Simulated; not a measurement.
**NiO, rocksalt type: forces, levels, charges and fields**

One self-consistent run on NiO, rocksalt type (a borrowed structure type, volume estimated), nothing relaxed, to see gap or metal, charges, bonding, and the stress on the cell.

Computed, not measured: unnamed code, DFT, PBE, collinear spin, plane waves, PAW.

## 1. Geometry

It takes space group Fm-3m (No. 225, cubic). Conventional cell: a = 4.203 Å, b = 4.203 Å, c = 4.203 Å, α = 90.00°, β = 90.00°, γ = 90.00°. Ni (site symmetry m-3m) has 6 O at 2.10 Å as nearest neighbours. O (site symmetry m-3m) is surrounded by 6 Ni at 2.10 Å.

Its coordinates follow in the input file.

It is a restart: the density comes from an earlier run on this cell. In it: Ni1 up. Earlier runs from 4 starts met this one state alone.

## 2. Self-consistent run

Input file input.yaml:

```yaml
crystal:
  lattice:
    - [0.0, 2.10133163, 2.10133163]
    - [2.10133163, 0.0, 2.10133163]
    - [2.10133163, 2.10133163, 0.0]
  atoms:
    - { symbol: Ni, position: [0.0, 0.0, 0.0], spin: 2.0 }
    - { symbol: O, position: [0.5, 0.5, 0.5] }
kpoints:
  mp_grid: { grid: [10, 10, 10], shift: [0, 0, 0] }
  band_path:
    path:
      - [0.0, 0.0, 0.0]
      - [0.5, 0.0, 0.5]
      - [0.625, 0.25, 0.625]
      - [0.375, 0.375, 0.75]
      - [0.0, 0.0, 0.0]
      - [0.5, 0.5, 0.5]
      - [0.5, 0.25, 0.75]
      - [0.5, 0.0, 0.5]
    npoints: 20
magnetization:
  spin_polarized: true
scf:
  occupations: { method: fermi_dirac }
  lower_state_search: "off"
  max_iter: 200
hamiltonian:
  pseudopotentials: { kind: paw }
  xc: pbe
basis:
  ecutwfc: 420
  fft_grid_basis: typed
output:
  forces: true
  stress: true
  eigenvalues: true
  bader: true
  populations: true
  elf: true
  write_potential: true
  volumetric_format: npy
  dos:
    e_range: [-12, 8]
    de: 0.05
    projected: { site_lists: { Ni: [Ni], O: [O] } }
  write_density: true
checkpoint:
  read: saved_state
```

The run is started by

```sh
$ dft run input.yaml --threads 1 --pin off --max-ram 2560MiB --backend cpu --events-out ev --progress --plain --runs-dir out
```

Before running it: what results should come out? Wanted: largest force; pressure; character; Bader charges; net moment; largest moment.

As calculated:

| quantity | value |
| --- | --- |
| largest force | 0.000 eV/Å |
| pressure | 1.3 GPa |
| formation energy (elements from separate runs) | -0.49 eV/atom |
| character | metal |
| density of states, mean within 0.25 eV of the Fermi level | 1 per eV per cell |
| Bader charges | Ni +1.14, O -1.14 e |
| net moment | 1.72 μB per cell |
| largest moment | 1.44 μB on Ni (Bader basin) |

What this shows: It is a metal; within 0.25 eV of the Fermi level the density of states averages 1 per eV per cell, mostly Ni d (73 %) and O p (23 %). For an open-shell oxide or halide, a metal at this level may be the functional's error. The pressure of 1.3 GPa says the cell is too small. Spin sits on Ni (1.44 μB); with one magnetic atom in the cell, no antiferromagnetic order can form, so the run doesn't settle the real magnetic state. By Bader's partition Ni gives up most (+1.14 e) and O takes most (-1.14 e).

Against the measured gap of NiO, 4.3 eV (quoted in “Local correlations, non-local screening, multiplets, and band formation in NiO”, 2012, arxiv:1210.6675), the calculated 0.00 eV is off by -4.30 eV. So large a miss can be the level of theory's own, or it may mean another phase, state or a wrong row. The calculation is for zero temperature, without spin-orbit coupling, at a pressure of 1.3 GPa, and reads a Kohn-Sham gap on the points sampled.

Caveats: a 3d oxide or halide that comes out metallic without a U or exact exchange, which may be an insulator in nature.

**Sources of the measured values.**

“Local correlations, non-local screening, multiplets, and band formation in NiO”, 2012, arxiv:1210.6675 quotes, for a bulk crystal of NiO: band gap 4.3 eV.

Time and hardware: the run behind this (2 atoms in its input) took 15 s of wall time on one thread of Arm Neoverse V1. The host was shared with other jobs. The program was a development build.
